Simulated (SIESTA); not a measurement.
**MnPt under changes of volume**

One of the cells (14.949 Å³/atom); the others are scaled copies at fixed shape and fractional positions:

```
Pt Mn
1.0
     2.84874    0.00000    0.00000
     0.00000    2.84874    0.00000
     0.00000    0.00000    3.68424
Pt Mn
1 1
Direct
  0.50000 0.50000 0.50000
  0.00000 0.00000 0.00000
```

```yaml
Program: SIESTA 5.4.2
Functional: PBE
Potentials_or_basis: PseudoDojo 0.4 standard (PBE files)
Basis: DZP (energy shift 0.002 Ry)
Grid_cutoff: 800 Ry
Energy_shift: 0.002 Ry
k_mesh: 9 × 9 × 7
Occupations: fermi-dirac, width 0.05 eV
Spin: collinear spin, ferromagnetic start
Starting_moments: "[0.0, 4.0] μB"
```

```tsv
volume (Å³/atom)	energy over the lowest point (meV/atom)	pressure (GPa)	moment (μB per cell)
13.777	77.96	19.1	4.06
14.070	?	?	?
14.363	25.43	10.1	4.21
14.949	2.12	2.6	4.31
15.243	0.00	-0.6	4.34
15.536	3.67	-3.6	4.36
```

Task: What does the run at 14.070 Å³/atom give?

Result: Energy over the lowest point 47.74 meV/atom; pressure 14.3 GPa; moment 4.14 μB per cell.

Worked out: A Birch-Murnaghan fit of order 3 (a polynomial in V^(-2/3)) to the other rows has its minimum at 15.20 Å³/atom with B0 = V·E''(V) = 164 GPa and B' = 3.2 at fixed shape and positions, which overstates the stiffness. It gives 47.75 meV/atom at 14.070 Å³/atom, against the run's 47.74, and -dE/dV = 14.3 GPa, against 14.3. A parabola through the other rows of the moment, of slope 0.255 μB per Å³/atom there, gives 4.14 μB, against the run's 4.14.

Energies are extrapolated to zero smearing.

Caveats: semicore shells carry a single zeta, which can move pressures by several GPa and volumes by a few percent; the basis of atomic orbitals isn't converged, which shifts pressures, moduli and gaps.

Cost: 6 timed runs behind this (PBE single point; inputs of 2 atoms) needed 1.8 to 2.2 min of wall time each (median 1.8 min), on one thread of Arm Neoverse V1. Launch command of the longest: `siesta < MnPt.fdf > MnPt.out 2>&1`. The hosts were shared with other jobs, which can slow a run.
